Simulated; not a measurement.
**C₄H₁₀AlNO: a spread of methods and bases**

How do the results and run time of C₄H₁₀AlNO respond when the settings are drawn wide?

The runs use an electronic-structure code, Gaussian basis; the settings change from run to run.

## (1) The geometry

The structure was relaxed beforehand with PBE0-D4 in a triple-zeta def2 set.

SMILES `CC#[N+][Al-]([CH3])([CH3])[OH]`, 17 atoms, charge 0, spin multiplicity 1.

Atoms are counted from 1 here; the program's logs count them from 0.

Bond lengths: C1–C2 1.442 Å, C1–H8 1.091 Å, C1–H9 1.091 Å, C1–H10 1.091 Å, C2–N3 1.143 Å, N3–Al4 2.067 Å, Al4–C5 1.964 Å, Al4–C6 1.971 Å, Al4–O7 1.731 Å, C5–H11 1.096 Å, C5–H12 1.095 Å, C5–H13 1.095 Å, C6–H14 1.096 Å, C6–H15 1.096 Å, C6–H16 1.096 Å, O7–H17 0.955 Å. Angles: C2–C1–H8 109.5°, C2–C1–H9 109.8°, C2–C1–H10 109.7°, H8–C1–H9 109.3°, H8–C1–H10 109.3°, H9–C1–H10 109.3°, C1–C2–N3 179.7°, C2–N3–Al4 176.3°, N3–Al4–C5 98.8°, N3–Al4–C6 100.0°, N3–Al4–O7 99.4°, C5–Al4–C6 120.4°, C5–Al4–O7 114.2°, C6–Al4–O7 117.5°, Al4–C5–H11 112.5°, Al4–C5–H12 111.1°, Al4–C5–H13 111.8°, H11–C5–H12 106.8° and more.

As a file:

```xyz
17
charge 0, multiplicity 1
C     2.84476   -0.28806    1.87983
C     1.64141   -0.07609    1.11316
N     0.69021    0.09632    0.50313
Al   -0.95560    0.46920   -0.69057
C    -0.33848   -0.40570   -2.33748
C    -2.37032   -0.35453    0.40796
O    -0.88444    2.19808   -0.73761
H     3.61309    0.41530    1.55515
H     2.63924   -0.13264    2.93995
H     3.20287   -1.30736    1.72799
H    -0.08683   -1.46075   -2.18352
H    -1.11163   -0.37515   -3.11274
H     0.54553    0.08842   -2.75376
H    -3.35016   -0.26538   -0.07408
H    -2.19588   -1.42488    0.56478
H    -2.46186    0.10667    1.39761
H    -1.44082    2.71614   -0.15971
```

## (2) wB97X/cc-pVTZ-DK

Options: density fitting with cc-pVTZ-jkfit, high accuracy.

in.yaml

```yaml
crystal:
  periodic: [false, false, false]
  atoms:
    - {symbol: C, position_ang: [2.844757, -0.288064, 1.879833]}
    - {symbol: C, position_ang: [1.641414, -0.076086, 1.113163]}
    - {symbol: N, position_ang: [0.690207, 0.096320, 0.503125]}
    - {symbol: Al, position_ang: [-0.955598, 0.469205, -0.690573]}
    - {symbol: C, position_ang: [-0.338478, -0.405703, -2.337482]}
    - {symbol: C, position_ang: [-2.370318, -0.354533, 0.407958]}
    - {symbol: O, position_ang: [-0.884436, 2.198083, -0.737606]}
    - {symbol: H, position_ang: [3.613086, 0.415300, 1.555150]}
    - {symbol: H, position_ang: [2.639237, -0.132636, 2.939950]}
    - {symbol: H, position_ang: [3.202873, -1.307360, 1.727993]}
    - {symbol: H, position_ang: [-0.086832, -1.460752, -2.183517]}
    - {symbol: H, position_ang: [-1.111625, -0.375151, -3.112745]}
    - {symbol: H, position_ang: [0.545530, 0.088418, -2.753756]}
    - {symbol: H, position_ang: [-3.350158, -0.265379, -0.074081]}
    - {symbol: H, position_ang: [-2.195884, -1.424876, 0.564784]}
    - {symbol: H, position_ang: [-2.461856, 0.106674, 1.397608]}
    - {symbol: H, position_ang: [-1.440819, 2.716141, -0.159705]}
basis:
  gaussian: {orbitals: cc-pVTZ-DK, fitting: {mean_field: cc-pVTZ-jkfit}}
hamiltonian: {xc: {name: wB97X}}
accuracy: high
output: {forces: true}
```

Launch:

```sh
dft run in.yaml --threads 4 --pin off --events-out ev --progress --plain --max-ram 11315MiB
```

The program printed, cut to the lines that bear on the results:

```text
Functional definition: wB97X
  name "wB97X"
  cite "Chai & Head-Gordon, J. Chem. Phys. 128, 084106 (2008) doi:10.1063/1.2834918"
  cite "Becke, J. Chem. Phys. 107, 8554 (1997) doi:10.1063/1.475007"
[...]
  # The coefficients of nought are those of the uniform gas.
[...]
      + exact_x_lr(omega)
[...]
      + integral(e_c_pw_opposite_spin*poly(b97_u_opposite, 1, cos1, cos2, cos3, cos4))
895 factors; integrals over basis functions are off by at most 7.0e-1 eV
895 factors; integrals over basis functions are off by at most 1.1e-7 eV
[...]
mean field -14464.13409891 eV, -531.5471239926 hartree, gradient 6.5e-8 eV, S^2 0.000000; 0 other end points of the search recorded, 0 dependent functions left out
[...]
reference -14464.13409383 eV, -531.5471238061 hartree; 31, 31 occupied and 323, 323 virtual orbitals, 895 factors
Total energy: -14464.13409383 eV, -531.5471238061 hartree
Relativity: scalar
Atom 0 at     2.844757    -0.288064     1.879833 Å, force     0.337617    -0.058658     0.214045 eV/Å
Atom 1 at     1.641414    -0.076086     1.113163 Å, force    -0.529635     0.096127    -0.334329 eV/Å
Atom 2 at     0.690207     0.096320     0.503125 Å, force     0.497872    -0.097027     0.329882 eV/Å
Atom 3 at    -0.955598     0.469205    -0.690573 Å, force    -0.173687    -0.171330    -0.131268 eV/Å
Atom 4 at    -0.338478    -0.405703    -2.337482 Å, force     0.001238    -0.009314    -0.062688 eV/Å
Atom 5 at    -2.370318    -0.354533     0.407958 Å, force    -0.057617    -0.018308     0.026849 eV/Å
Atom 6 at    -0.884436     2.198083    -0.737606 Å, force    -0.071505     0.244735     0.080042 eV/Å
Atom 7 at     3.613086     0.415300     1.555150 Å, force    -0.075810    -0.059851     0.023607 eV/Å
Atom 8 at     2.639237    -0.132636     2.939950 Å, force     0.008398    -0.012237    -0.098094 eV/Å
Atom 9 at     3.202873    -1.307360     1.727993 Å, force    -0.038956     0.090091     0.008135 eV/Å
Atom 10 at    -0.086832    -1.460752    -2.183517 Å, force    -0.008116     0.050459    -0.020217 eV/Å
Atom 11 at    -1.111625    -0.375151    -3.112745 Å, force     0.058826    -0.011210     0.032257 eV/Å
Atom 12 at     0.545530     0.088418    -2.753756 Å, force    -0.048013    -0.035921     0.015793 eV/Å
Atom 13 at    -3.350158    -0.265379    -0.074081 Å, force     0.050027    -0.014695     0.041528 eV/Å
Atom 14 at    -2.195884    -1.424876     0.564784 Å, force    -0.017566     0.057401    -0.001714 eV/Å
Atom 15 at    -2.461856     0.106674     1.397608 Å, force    -0.002240    -0.032958    -0.049273 eV/Å
Atom 16 at    -1.440819     2.716141    -0.159705 Å, force     0.069168    -0.017304    -0.074554 eV/Å
Dipole moment:     1.207504    -0.322584     1.108893 e Å
```

Wall time 44 s (4 threads of Arm Neoverse V1, shared host); peak memory 1.8 GiB.

Largest force 0.634 eV/Å, dipole 8.03 D.

## (3) HSE06/aug-cc-pVTZ

This run has D3(BJ) with three-body dispersion, relativity set to scalar, the search for lower states set to full.

Edit in.yaml of step 2 so:

```diff
@@ -21,5 +21,4 @@
 basis:
-  gaussian: {orbitals: cc-pVTZ-DK, fitting: {mean_field: cc-pVTZ-jkfit}}
-hamiltonian: {xc: {name: wB97X}}
-accuracy: high
-output: {forces: true}
+  gaussian: {orbitals: aug-cc-pVTZ}
+hamiltonian: {xc: {name: HSE06}, dispersion: d3bjatm, pseudopotentials: {relativity: scalar}}
+scf: {lower_state_search: full}
```

Same command.

The program printed, cut to the lines that bear on the results:

```text
Functional definition: HSE06
  name "HSE06"
  cite "Heyd, Scuseria & Ernzerhof, J. Chem. Phys. 118, 8207 (2003) doi:10.1063/1.1564060"
  cite "Krukau, Vydrov, Izmaylov & Scuseria, J. Chem. Phys. 125, 224106 (2006) doi:10.1063/1.2404663"
  cite "Heyd & Scuseria, J. Chem. Phys. 120, 7274 (2004) doi:10.1063/1.1668634"
  cite "Ernzerhof & Perdew, J. Chem. Phys. 109, 3313 (1998) doi:10.1063/1.476928"
  cite "Perdew, Burke & Ernzerhof, Phys. Rev. Lett. 77, 3865 (1996) doi:10.1103/PhysRevLett.77.3865"
  parent pbe
[...]
  # The whole range is PBE's own exchange, as in plane waves. The composition of these papers is wPBEh.
[...]
2207 factors; their error is unknown
231 factors; integrals over basis functions are off by at most 1.6e-6 eV
[...]
mean field -14451.84042762 eV, -531.0953399059 hartree, gradient 2.0e-5 eV, S^2 0.000000; 1 other end points of the search recorded, 0 dependent functions left out
reference -14451.84050859 eV, -531.0953428814 hartree; 31, 31 occupied and 525, 525 virtual orbitals, 2207 factors
Total energy: -14452.07746707 eV, -531.1040509450 hartree
Relativity: scalar
```

It took 39 s on 4 threads of Arm Neoverse V1, shared host; peak memory 2.7 GiB.

## (4) SPW92/def2-SVP

This run has coordinates scaled by 1.05, high accuracy.

in.yaml

```yaml
crystal:
  periodic: [false, false, false]
  atoms:
    - {symbol: C, position_ang: [2.986995, -0.302468, 1.973825]}
    - {symbol: C, position_ang: [1.723484, -0.079890, 1.168821]}
    - {symbol: N, position_ang: [0.724717, 0.101136, 0.528281]}
    - {symbol: Al, position_ang: [-1.003378, 0.492665, -0.725101]}
    - {symbol: C, position_ang: [-0.355402, -0.425988, -2.454356]}
    - {symbol: C, position_ang: [-2.488834, -0.372260, 0.428356]}
    - {symbol: O, position_ang: [-0.928657, 2.307987, -0.774487]}
    - {symbol: H, position_ang: [3.793740, 0.436065, 1.632907]}
    - {symbol: H, position_ang: [2.771199, -0.139268, 3.086948]}
    - {symbol: H, position_ang: [3.363016, -1.372728, 1.814392]}
    - {symbol: H, position_ang: [-0.091173, -1.533790, -2.292692]}
    - {symbol: H, position_ang: [-1.167206, -0.393908, -3.268382]}
    - {symbol: H, position_ang: [0.572807, 0.092839, -2.891443]}
    - {symbol: H, position_ang: [-3.517666, -0.278648, -0.077785]}
    - {symbol: H, position_ang: [-2.305678, -1.496119, 0.593023]}
    - {symbol: H, position_ang: [-2.584948, 0.112008, 1.467489]}
    - {symbol: H, position_ang: [-1.512860, 2.851948, -0.167690]}
basis:
  gaussian: {orbitals: def2-SVP}
hamiltonian: {xc: {name: SPW92}}
accuracy: high
output: {forces: true}
```

Launched as before.

The program printed, cut to the lines that bear on the results:

```text
Functional definition: SPW92
  name "SPW92"
  cite "Dirac, Proc. Camb. Phil. Soc. 26, 376 (1930) doi:10.1017/S0305004100016108"
  cite "Slater, Phys. Rev. 81, 385 (1951) doi:10.1103/PhysRev.81.385"
  cite "Perdew & Wang, Phys. Rev. B 45, 13244 (1992) doi:10.1103/PhysRevB.45.13244"
[...]
3646 factors; integrals over basis functions are off by at most 1.9e-8 eV
[...]
mean field -14341.86520569 eV, -527.0538250439 hartree, gradient 1.7e-8 eV, S^2 0.000000; 0 other end points of the search recorded, 0 dependent functions left out
[...]
reference -14341.86521074 eV, -527.0538252295 hartree; 31, 31 occupied and 121, 121 virtual orbitals, 3646 factors
Total energy: -14341.86521074 eV, -527.0538252295 hartree
Atom 0 at     2.986995    -0.302468     1.973825 Å, force    -1.048893     0.190189    -0.669156 eV/Å
[...]
Atom 7 at     3.793740     0.436065     1.632907 Å, force    -0.764221    -0.655907     0.280006 eV/Å
Atom 8 at     2.771199    -0.139268     3.086948 Å, force     0.154293    -0.140005    -1.025641 eV/Å
Atom 9 at     3.363016    -1.372728     1.814392 Å, force    -0.379099     0.970103     0.116429 eV/Å
Atom 10 at    -0.091173    -1.533790    -2.292692 Å, force    -0.251320     1.040009    -0.121805 eV/Å
Atom 11 at    -1.167206    -0.393908    -3.268382 Å, force     0.718229    -0.001726     0.806863 eV/Å
Atom 12 at     0.572807     0.092839    -2.891443 Å, force    -0.867818    -0.468985     0.431660 eV/Å
Atom 13 at    -3.517666    -0.278648    -0.077785 Å, force     0.981565    -0.067885     0.432930 eV/Å
Atom 14 at    -2.305678    -1.496119     0.593023 Å, force    -0.155589     1.047870    -0.161480 eV/Å
Atom 15 at    -2.584948     0.112008     1.467489 Å, force     0.101849    -0.444367    -0.971200 eV/Å
Atom 16 at    -1.512860     2.851948    -0.167690 Å, force     0.795797    -0.919999    -0.818590 eV/Å
Dipole moment:     1.154391    -0.308369     1.083381 e Å
```

Wall time 6 s (4 threads of Arm Neoverse V1, shared host).

Largest force 3.534 eV/Å, dipole 7.75 D.

## (5) r2SCAN0/STO-3G

Options: atoms shaken by 0.15 Å, a point charge of -1.00 e beside it.

in.yaml

```yaml
crystal:
  periodic: [false, false, false]
  atoms:
    - {symbol: C, position_ang: [2.906627, -0.432238, 1.625559]}
    - {symbol: C, position_ang: [1.533680, 0.159710, 1.117968]}
    - {symbol: N, position_ang: [0.786523, 0.354326, 0.389269]}
    - {symbol: Al, position_ang: [-0.736780, 0.538282, -0.558571]}
    - {symbol: C, position_ang: [-0.661543, -0.498968, -2.047635]}
    - {symbol: C, position_ang: [-2.450378, -0.582716, 0.503702]}
    - {symbol: O, position_ang: [-0.913469, 1.986359, -1.086796]}
    - {symbol: H, position_ang: [3.748223, 0.367857, 1.355160]}
    - {symbol: H, position_ang: [2.645864, -0.191701, 2.787753]}
    - {symbol: H, position_ang: [3.485795, -1.427258, 1.869509]}
    - {symbol: H, position_ang: [0.013065, -1.636983, -1.885251]}
    - {symbol: H, position_ang: [-1.030939, -0.198307, -3.131871]}
    - {symbol: H, position_ang: [0.806289, -0.005351, -2.647924]}
    - {symbol: H, position_ang: [-3.047879, -0.501084, -0.357302]}
    - {symbol: H, position_ang: [-2.435424, -1.704946, 0.446308]}
    - {symbol: H, position_ang: [-2.245654, 0.274447, 0.983062]}
    - {symbol: H, position_ang: [-1.340077, 2.667467, -0.155724]}
basis:
  gaussian: {orbitals: STO-3G, point_charges: [{charge: -1.00, position_ang: [8.330, -0.389, 0.011]}]}
hamiltonian: {xc: {name: r2SCAN0}}
output: {forces: true}
```

The command is unchanged.

The program printed, cut to the lines that bear on the results:

```text
Functional definition: r2SCAN0
  name "r2SCAN0"
  cite "Bursch, Neugebauer, Ehlert & Grimme, J. Chem. Phys. 156, 134105 (2022) doi:10.1063/5.0086040"
  cite "Furness, Kaplan, Ning, Perdew & Sun, J. Phys. Chem. Lett. 11, 8208 (2020) doi:10.1021/acs.jpclett.0c02405"
  cite "Furness, Kaplan, Ning, Perdew & Sun, J. Phys. Chem. Lett. 11, 9248 (2020) doi:10.1021/acs.jpclett.0c03077"
  parent r2scan
[...]
650 factors; integrals over basis functions are off by at most 6.7e-5 eV
[...]
mean field -14249.26376592 eV, -523.6507848997 hartree, gradient 1.5e-5 eV, S^2 0.000000; 0 other end points of the search recorded, 0 dependent functions left out
[...]
reference -14249.26377301 eV, -523.6507851601 hartree; 31, 31 occupied and 18, 18 virtual orbitals, 650 factors
Total energy: -14249.26377301 eV, -523.6507851601 hartree
[...]
Atom 7 at     3.748223     0.367857     1.355160 Å, force    -2.305587    -2.005818     0.393269 eV/Å
Atom 8 at     2.645864    -0.191701     2.787753 Å, force     1.508092    -0.184821    -2.666974 eV/Å
Atom 9 at     3.485795    -1.427258     1.869509 Å, force    -2.683976     0.926390    -2.542066 eV/Å
Atom 10 at     0.013065    -1.636983    -1.885251 Å, force    -3.954826     3.863167    -1.310065 eV/Å
Atom 11 at    -1.030939    -0.198307    -3.131871 Å, force    -0.037451    -1.920769     2.759046 eV/Å
Atom 12 at     0.806289    -0.005351    -2.647924 Å, force    -4.603183    -1.019453     2.390231 eV/Å
Atom 13 at    -3.047879    -0.501084    -0.357302 Å, force    -1.566495     1.923031    -0.823812 eV/Å
Atom 14 at    -2.435424    -1.704946     0.446308 Å, force     1.536917     1.763530     2.759450 eV/Å
Atom 15 at    -2.245654     0.274447     0.983062 Å, force    -1.011916     1.998806     4.489647 eV/Å
Atom 16 at    -1.340077     2.667467    -0.155724 Å, force     2.223210    -3.331181    -4.787474 eV/Å
Dipole moment:     1.673434    -0.001786     1.202432 e Å
```

It took 2 s on 4 threads of Arm Neoverse V1, shared host.

Largest force 26.992 eV/Å, dipole 9.90 D.

## (6) B2PLYP/x2c-TZVPPall

in.yaml

```yaml
crystal:
  periodic: [false, false, false]
  atoms:
    - {symbol: C, position_ang: [2.844757, -0.288064, 1.879833]}
    - {symbol: C, position_ang: [1.641414, -0.076086, 1.113163]}
    - {symbol: N, position_ang: [0.690207, 0.096320, 0.503125]}
    - {symbol: Al, position_ang: [-0.955598, 0.469205, -0.690573]}
    - {symbol: C, position_ang: [-0.338478, -0.405703, -2.337482]}
    - {symbol: C, position_ang: [-2.370318, -0.354533, 0.407958]}
    - {symbol: O, position_ang: [-0.884436, 2.198083, -0.737606]}
    - {symbol: H, position_ang: [3.613086, 0.415300, 1.555150]}
    - {symbol: H, position_ang: [2.639237, -0.132636, 2.939950]}
    - {symbol: H, position_ang: [3.202873, -1.307360, 1.727993]}
    - {symbol: H, position_ang: [-0.086832, -1.460752, -2.183517]}
    - {symbol: H, position_ang: [-1.111625, -0.375151, -3.112745]}
    - {symbol: H, position_ang: [0.545530, 0.088418, -2.753756]}
    - {symbol: H, position_ang: [-3.350158, -0.265379, -0.074081]}
    - {symbol: H, position_ang: [-2.195884, -1.424876, 0.564784]}
    - {symbol: H, position_ang: [-2.461856, 0.106674, 1.397608]}
    - {symbol: H, position_ang: [-1.440819, 2.716141, -0.159705]}
basis:
  gaussian: {orbitals: x2c-TZVPPall}
hamiltonian: {xc: {name: B2PLYP}}
```

Launched as before.

The program printed, cut to the lines that bear on the results:

```text
Functional definition: B2PLYP
  name "B2PLYP"
  cite "Grimme, J. Chem. Phys. 124, 034108 (2006) doi:10.1063/1.2148954"
  cite "Becke, Phys. Rev. A 38, 3098 (1988) doi:10.1103/PhysRevA.38.3098"
  cite "Lee, Yang & Parr, Phys. Rev. B 37, 785 (1988) doi:10.1103/PhysRevB.37.785"
[...]
2148 factors; integrals over basis functions are off by at most 1.1e-3 eV
[...]
mean field -14446.28068541 eV, -530.8910231479 hartree, gradient 2.2e-6 eV, S^2 0.000000; 0 other end points of the search recorded, 0 dependent functions left out
11 core orbitals not correlated: weight in the atoms' cores, before any rotation towards them, 1.000 or more for the frozen orbitals, at most 0.000 for the correlated occupied ones
reference -14446.28092006 eV, -530.8910317713 hartree; 20, 20 occupied and 337, 337 virtual orbitals, 2148 factors
second order -39.82860182 eV of doubles, -0.00000000 eV of singles
Total energy: -14457.03464255 eV, -531.2862237837 hartree
Relativity: scalar
```

It took 13 s on 4 threads of Arm Neoverse V1, shared host; peak memory 1.3 GiB.

## (7) BHLYP/def2-TZVPP

This run has multiplicity 3, D3(BJ) dispersion, high accuracy.

Edit in.yaml of step 6 so:

```diff
@@ -21,3 +21,6 @@
 basis:
-  gaussian: {orbitals: x2c-TZVPPall}
-hamiltonian: {xc: {name: B2PLYP}}
+  gaussian: {orbitals: def2-TZVPP}
+magnetization: {spin_polarized: true, initial_magnetization: 2}
+hamiltonian: {xc: {name: BHLYP}, dispersion: d3bj}
+accuracy: high
+output: {forces: true}
```

Launched as before.

The program printed, cut to the lines that bear on the results:

```text
Functional definition: BHLYP
  name "BHLYP"
  cite "Becke, J. Chem. Phys. 98, 1372 (1993) doi:10.1063/1.464304"
  cite "Becke, Phys. Rev. A 38, 3098 (1988) doi:10.1103/PhysRevA.38.3098"
  cite "Lee, Yang & Parr, Phys. Rev. B 37, 785 (1988) doi:10.1103/PhysRevB.37.785"
[...]
6581 factors; integrals over basis functions are off by at most 1.8e-7 eV
[...]
mean field -14440.08360667 eV, -530.6632847049 hartree, gradient 1.2e-8 eV, S^2 2.022501; 6 other end points of the search recorded, 0 dependent functions left out
[...]
reference -14440.08364890 eV, -530.6632862568 hartree; 32, 30 occupied and 336, 338 virtual orbitals, 6581 factors
Total energy: -14440.54503682 eV, -530.6802419503 hartree
Atom 0 at     2.844757    -0.288064     1.879833 Å, force    -0.872971     0.194568    -0.512564 eV/Å
[...]
Atom 7 at     3.613086     0.415300     1.555150 Å, force     0.135146    -0.106353     0.224992 eV/Å
Atom 8 at     2.639237    -0.132636     2.939950 Å, force     0.565588    -0.066494     0.517717 eV/Å
Atom 9 at     3.202873    -1.307360     1.727993 Å, force    -0.021167     0.224225     0.105678 eV/Å
Atom 10 at    -0.086832    -1.460752    -2.183517 Å, force    -0.174751     0.502143     0.393474 eV/Å
Atom 11 at    -1.111625    -0.375151    -3.112745 Å, force    -0.109685     0.185931     0.459678 eV/Å
Atom 12 at     0.545530     0.088418    -2.753756 Å, force    -0.345404     0.250251     0.789157 eV/Å
Atom 13 at    -3.350158    -0.265379    -0.074081 Å, force     0.400941     0.139515    -0.192729 eV/Å
Atom 14 at    -2.195884    -1.424876     0.564784 Å, force     0.294788     0.466873    -0.245305 eV/Å
Atom 15 at    -2.461856     0.106674     1.397608 Å, force     0.616883     0.207405    -0.578530 eV/Å
Atom 16 at    -1.440819     2.716141    -0.159705 Å, force     0.362035    -0.139502    -0.389512 eV/Å
Dipole moment:    -0.466663    -0.437069    -0.131770 e Å
```

Run time: 2.8 min. Hardware: 4 threads of Arm Neoverse V1, shared host; peak memory 5 GiB.

Largest force 11.655 eV/Å, dipole 3.14 D, ⟨S²⟩ 2.023.

(Continued in part 2 of 2.)
